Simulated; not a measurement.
# Nb2AlC: response properties

This session takes Nb2AlC and sets out to read the electric field gradients at the nuclei.

Method: DFT LDA, scalar-relativistic, plane waves, PAW.

1 further run of the same task is left out (set aside as unsound or not needed).

### 1 Starting point

The structure is hexagonal, space group P6_3/mmc (No. 194). The conventional cell has a = 3.078 Å, b = 3.078 Å, c = 13.740 Å, α = 90.00°, β = 90.00°, γ = 120.00°. Al (site symmetry -6m2) is surrounded by 6 Nb at 2.84 Å and 6 Al at 3.08 Å. Nb (site symmetry 3m) has 3 C at 2.16 Å as nearest neighbours. C (site symmetry -3m) has 6 Nb at 2.16 Å as nearest neighbours.

As a file:

```
Al Nb C
1.0
     3.07759    0.00000    0.00000
    -1.53880    2.66527    0.00000
     0.00000    0.00000   13.73978
Al Nb C
2 4 2
Direct
  0.33333 0.66667 0.75000
  0.66667 0.33333 0.25000
  0.33333 0.66667 0.08909
  0.66667 0.33333 0.58909
  0.66667 0.33333 0.91091
  0.33333 0.66667 0.41091
  0.00000 0.00000 0.00000
  0.00000 0.00000 0.50000
```

It goes back to an entry of the Materials Project, which need not be the stable form.

It is the result of an earlier relaxation at this level (volume 14.09 Å³/atom; gap on the mesh: none (metal)).

### 2 Electric field gradients at the nuclei

input.yaml

```yaml
crystal:
  lattice:
    - [3.0775936591, 0.0, 0.0]
    - [-1.5387968295, 2.6652742913, 0.0]
    - [0.0, 0.0, 13.7397830234]
  atoms:
    - { symbol: Al, position: [0.3333333333, 0.6666666667, 0.75] }
    - { symbol: Al, position: [0.6666666667, 0.3333333333, 0.25] }
    - { symbol: Nb, position: [0.3333333333, 0.6666666667, 0.0890893212] }
    - { symbol: Nb, position: [0.6666666667, 0.3333333333, 0.5890893212] }
    - { symbol: Nb, position: [0.6666666667, 0.3333333333, 0.9109106788] }
    - { symbol: Nb, position: [0.3333333333, 0.6666666667, 0.4109106788] }
    - { symbol: C, position: [0.0, 0.0, 0.0] }
    - { symbol: C, position: [0.0, 0.0, 0.5] }
basis:
  ecutwfc: 420
kpoints:
  mp_grid: { grid: [12, 12, 4] }
hamiltonian:
  xc: lda
scf:
  occupations: { method: fermi_dirac, width: 0.15 }
output:
  forces: true
  stress: true
  eigenvalues: true
  efg: {}
checkpoint:
  read: start.run
  write: ck
  compress: false
  write_wavefunctions: false
  write_every: 100000
```

Run with:

```console
> dft run input.yaml --threads 2 --pin off --max-ram 6144MiB --backend cpu --events-out ev --progress --plain --runs-dir out
```

What it wrote:

```text
Warning: RAYON_NUM_THREADS=2 ignored (pool sized by the plan → 2); use --threads N
band count auto-derived: 42 (N_el = 66.0; filled up to band 33; 41 by the electrons, moments and atoms)
Nb: output.efg is read without spin–orbit coupling, which moves field gradients at and beside such atoms by some per cent and up to a factor of two; PAW files take it under magnetization.noncollinear and magnetization.spin_orbit
Engine: dft, x86_64-unknown-linux-gnu
Pseudopotentials: kind: paw
Pseudopotential: Al, paw, valence charge 3, recommended cutoff 420 eV (normal), Al.paw
Pseudopotential: Nb, paw, valence charge 13, recommended cutoff 420 eV (normal), Nb.paw
Pseudopotential: C, paw, valence charge 4, recommended cutoff 420 eV (normal), C.paw
Functional definition: SPW92
  exchange = slater_x
  correlation = pw_c
Crystal: 8 atoms, lattice volume = 112.702 Å³
Basis set: ecut = 420 eV, 2193 PW (Γ)
Bands: 42, of which v1, the nominal top of the filled ones, is band 33 counted from 1 (32 counted from 0)
Symmetry: 24 space group operations
Space group: P63/mmc (ITA 194), of the structure as read, at distance tolerance 4.8e-5 Å
k-points: 57 of 576
Non-local potential: Al, projectors of the file, l = 0: 2, l = 1: 2, l = 2: 1
Non-local potential: Nb, projectors of the file, l = 0: 3, l = 1: 2, l = 2: 2, l = 3: 1
Non-local potential: C, projectors of the file, l = 0: 2, l = 1: 2, l = 2: 1
PAW form: soft (Blöchl's): semilocal exchange-correlation on the pseudo side does not see the compensation charge
PAW frozen core: Al, regenerated for the run's functional, and the local potential with it (the file was generated under x = pbe(κ = 0.804, μ = 0.2195149727645171), c = pbe(β = 0.06672455060314922))
PAW frozen core: Nb, regenerated for the run's functional, and the local potential with it (the file was generated under x = pbe(κ = 0.804, μ = 0.2195149727645171), c = pbe(β = 0.06672455060314922))
PAW frozen core: C, regenerated for the run's functional, and the local potential with it (the file was generated under x = pbe(κ = 0.804, μ = 0.2195149727645171), c = pbe(β = 0.06672455060314922))
PAW one-centre angular grid: Al, 110 points (default); XC on 64 Gauss nodes
PAW one-centre angular grid: Nb, 590 points (default); XC on 64 Gauss nodes
PAW one-centre angular grid: C, 110 points (default); XC on 64 Gauss nodes
Initial density: read from a saved state, or passed on in memory by an earlier SCF of this step, an earlier step, the calling program or the single point that the run made first
Initial wavefunctions: pseudopotential atomic-orbital guess
Functional: x = slater, c = lda
iter 1 solved again at ethr=1.02e-8 eV; its pass at ethr=3.10e-3 eV (dr2=6.76e-6 eV) is discarded
SCF iter   1: F=—  HF=-19286.865753 eV  |F-HF|=—  |Δ(HF+E_count)|=         —  Δρ=1.02e-7  dr2=8.86e-12  ethr=1.02e-8  ⟨swp⟩=3.8  Hψ=17050  notcnv=0
eigensolver tolerance schedule: the retry pair's looser diagonalisation over-reported the residual by 763006.71 of it (diagonalisation noise at an unbounded share of the residual, at the tolerance the schedule requests for it); recorded, not acted on — ethr = c·dr2/N_el stays at c = 1.0e-1
preconditioner: auto → Kerker (q_TF=auto, 2.496 Å⁻¹)  [metal: Δε(μ)=0.023 eV  Ē_g=6.335 eV  σ=0.150 eV  W_gap=0.04  n_scr=28 (ndim 8)  ℏωp=20.4 eV  f_vac=0.000  D(μ)=2.88/eV (n_scr^D=8)]
iter 2 did not close the SCF: its close was put off for the readings that it lacked (scf_convergence_deferred on its scf_iter line)
SCF iter   2: F=-19286.865754 eV  HF=-19286.865754 eV  |F-HF|=3.64e-12  |Δ(HF+E_count)|=   4.75e-7  Δρ=4.39e-8  dr2=1.26e-12  ethr=1.00e-12  ⟨swp⟩=3.3  Hψ=5398  notcnv=0
iter 3 did not close the SCF: its close was put off for the readings that it lacked (scf_convergence_deferred on its scf_iter line)
SCF iter   3: F=-19286.865754 eV  HF=-19286.865754 eV  |F-HF|=0.00e0  |Δ(HF+E_count)|=    0.00e0  Δρ=3.02e-8  dr2=6.00e-13  ethr=1.00e-12  ⟨swp⟩=1.0  Hψ=2394  notcnv=0
iter 4 did not close the SCF: its close was put off for the readings that it lacked (scf_convergence_deferred on its scf_iter line)
SCF iter   4: F=-19286.865754 eV  HF=-19286.865754 eV  |F-HF|=7.28e-12  |Δ(HF+E_count)|=    0.00e0  Δρ=1.60e-8  dr2=2.04e-13  ethr=1.00e-12  ⟨swp⟩=1.0  Hψ=2394  notcnv=0
iter 5 did not close the SCF: its close was put off for the readings that it lacked (scf_convergence_deferred on its scf_iter line)
SCF iter   5: F=-19286.865754 eV  HF=-19286.865754 eV  |F-HF|=3.64e-12  |Δ(HF+E_count)|=  7.28e-12  Δρ=1.33e-8  dr2=1.40e-13  ethr=1.00e-12  ⟨swp⟩=1.0  Hψ=2394  notcnv=0
SCF iter   6: F=-19286.865754 eV  HF=-19286.865754 eV  |F-HF|=3.64e-12  |Δ(HF+E_count)|=    0.00e0  Δρ=8.75e-9  dr2=6.11e-14  ethr=1.00e-12  ⟨swp⟩=1.3  Hψ=5250  notcnv=0
SCF 1 converged in 6 iterations: F = -19286.865754 eV  dr2 = 6.11e-14
SCF converged after 6 iterations
Free energy (F): -19286.865754 eV
Harris-Foulkes:  -19286.865754 eV  (|F-HF|=3.64e-12)
Internal energy: -19286.651721 eV  (E = F + TS)
E sigma→0 (E₀):  -19286.758737 eV
Entropy (-TS):   -0.214033 eV (-26.754 meV/atom)
Fermi energy:    15.064960 eV
--- Per-component energies (eV) ---
  E_band       = -335.335253
  E_kinetic    = 1814.175769
  E_local      = -4929.701299  (includes V_loc(G=0)·N_el)
  E_nonlocal   = 570.375939
  E_hartree    = 1854.842117
  E_xc         = -877.838363
  E_vxc        = -1035.600710  (∫ρ·V_xc dr)
  E_paw        = -12928.837114  (= ΣΔE_a)
  E_vpaw       = -464.269212  (= ΣTr[D̂ρ^β])
  E_aug_tail   = 0.000027  (compensation charges beyond the density's cutoff)
  E_ewald      = -4791.608673
  E_core_change = 1.939875  (= ΣΔE_core)
  E_smearing   = -0.214033  (= −TS)
  E_closure    = -0.000000  (closes the sum)
  Σ components = -19286.865754   (vs F -19286.865754, Δ=0.00e0)
--- Forces (eV/Å), atoms counted from 1 ---
  atom   1  Al     0.00000000     0.00000000     0.00000000
  atom   2  Al    -0.00000000    -0.00000000     0.00000000
  atom   3  Nb     0.00000000     0.00000000    -0.00042356
  atom   4  Nb    -0.00000000    -0.00000000    -0.00042356
  atom   5  Nb     0.00000000    -0.00000000     0.00042356
  atom   6  Nb     0.00000000     0.00000000     0.00042356
  atom   7  C      0.00000000    -0.00000000    -0.00000000
  atom   8  C      0.00000000    -0.00000000     0.00000000
  max |Σ_I F_I| component: 4.63e-17 eV/Å
--- Stress (GPa, compression-positive) ---
       -0.002519       0.000000       0.000000
        0.000000      -0.002519       0.000000
        0.000000       0.000000      -0.001532
  P = ⅓ Tr σ = -0.0022 GPa (-0.022 kbar)
--- PAW observables at the nuclei: V_zz in 10²¹ V/m², potentials from the cell's mean, atoms counted from 1 ---
  atom   1  Al V_zz =    -4.451824   η = 0.0000   by run symmetry: allowed
            electrostatic potential = -1238.072004 V   contact ρ = none
  atom   2  Al V_zz =    -4.451824   η = 0.0000   by run symmetry: allowed
            electrostatic potential = -1238.072004 V   contact ρ = none
  atom   3  Nb V_zz =    +4.811804   η = 0.0000   by run symmetry: allowed
            electrostatic potential = -6142.068448 V   contact ρ = none
  atom   4  Nb V_zz =    +4.811804   η = 0.0000   by run symmetry: allowed
            electrostatic potential = -6142.068448 V   contact ρ = none
  atom   5  Nb V_zz =    +4.811804   η = 0.0000   by run symmetry: allowed
            electrostatic potential = -6142.068448 V   contact ρ = none
  atom   6  Nb V_zz =    +4.811804   η = 0.0000   by run symmetry: allowed
            electrostatic potential = -6142.068448 V   contact ρ = none
  atom   7  C  V_zz =    +0.050667   η = 0.0000   by run symmetry: allowed
            electrostatic potential = -423.377891 V   contact ρ = none
  atom   8  C  V_zz =    +0.050667   η = 0.0000   by run symmetry: allowed
            electrostatic potential = -423.377891 V   contact ρ = none
--- Band table (eV; the first three rows and the last of 57) ---
  k-point 0: bands = ["-39.8117", "-39.8115", "-39.7160", "-39.7158", "-16.3971", "-16.3886", "-15.7445", "-15.7347", "-15.5874", "-15.5874", "-15.5872", "-15.5872", "-15.5216", "-15.5216", "-15.5214", "-15.5214", "3.2028", "3.3162", "6.7941", "7.4321", "8.4766", "9.1745", "11.1093", "11.1093", "11.1151", "11.1151", "12.5262", "13.2548", "13.5784", "14.1348", "14.6971", "14.6971", "14.7278", "14.7278", "16.1458", "16.1458", "16.2582", "16.2582", "17.1556", "17.1556", "17.2816", "17.2816"]
  k-point 1: bands = ["-39.8117", "-39.8115", "-39.7160", "-39.7158", "-16.3958", "-16.3899", "-15.7430", "-15.7361", "-15.5873", "-15.5873", "-15.5872", "-15.5872", "-15.5216", "-15.5216", "-15.5214", "-15.5214", "3.2186", "3.2987", "6.8666", "7.3023", "8.6136", "9.0914", "11.1102", "11.1102", "11.1143", "11.1143", "12.6021", "13.0691", "13.7412", "14.0869", "14.7015", "14.7015", "14.7232", "14.7232", "16.1610", "16.1610", "16.2403", "16.2403", "17.1752", "17.1752", "17.2642", "17.2642"]
  k-point 2: bands = ["-39.8116", "-39.8116", "-39.7159", "-39.7159", "-16.3929", "-16.3929", "-15.7396", "-15.7396", "-15.5873", "-15.5873", "-15.5873", "-15.5873", "-15.5215", "-15.5215", "-15.5215", "-15.5215", "3.2578", "3.2578", "7.0606", "7.0606", "8.8747", "8.8747", "11.1123", "11.1123", "11.1123", "11.1123", "12.8038", "12.8038", "13.9484", "13.9484", "14.7123", "14.7123", "14.7123", "14.7123", "16.1993", "16.1993", "16.1993", "16.1993", "17.2208", "17.2208", "17.2208", "17.2208"]
  k-point 56: bands = ["-39.6536", "-39.6536", "-39.6535", "-39.6535", "-16.2539", "-16.2539", "-16.1968", "-16.1968", "-16.1961", "-16.1961", "-16.0090", "-16.0090", "-15.7837", "-15.7837", "-15.7802", "-15.7802", "4.2935", "4.2935", "9.8193", "9.8193", "9.8252", "9.8252", "11.1233", "11.1233", "11.8545", "11.8545", "12.3129", "12.3129", "12.9455", "12.9455", "13.5747", "13.5747", "14.1209", "14.1209", "16.2014", "16.2014", "17.1157", "17.1157", "17.4385", "17.4385", "17.9457", "17.9457"]
```

Wall time 9.3 s (2 threads of Oxide Virtual Turin-like (Zen 5), shared host); peak memory 0.57 GiB.

One row a distinct site:

```tsv
atom	V_zz (10²¹ V/m²)	η
Al1	-4.45	0.00
Nb3	4.81	0.00
C7	0.051	0.00
```

### 3 What came out

```
             quantity                  value
largest V_zz, in size  4.81 ×10²¹ V/m² at Nb
```

**Reading.** Nb3 feels the strongest gradient, 4.81 ×10²¹ V/m². η is zero at all sites: each lies on an axis of threefold or higher symmetry, or has no gradient. Spin-orbit coupling is left out, which matters for gradients at heavy nuclei. For a metal these values are sensitive to the k mesh.
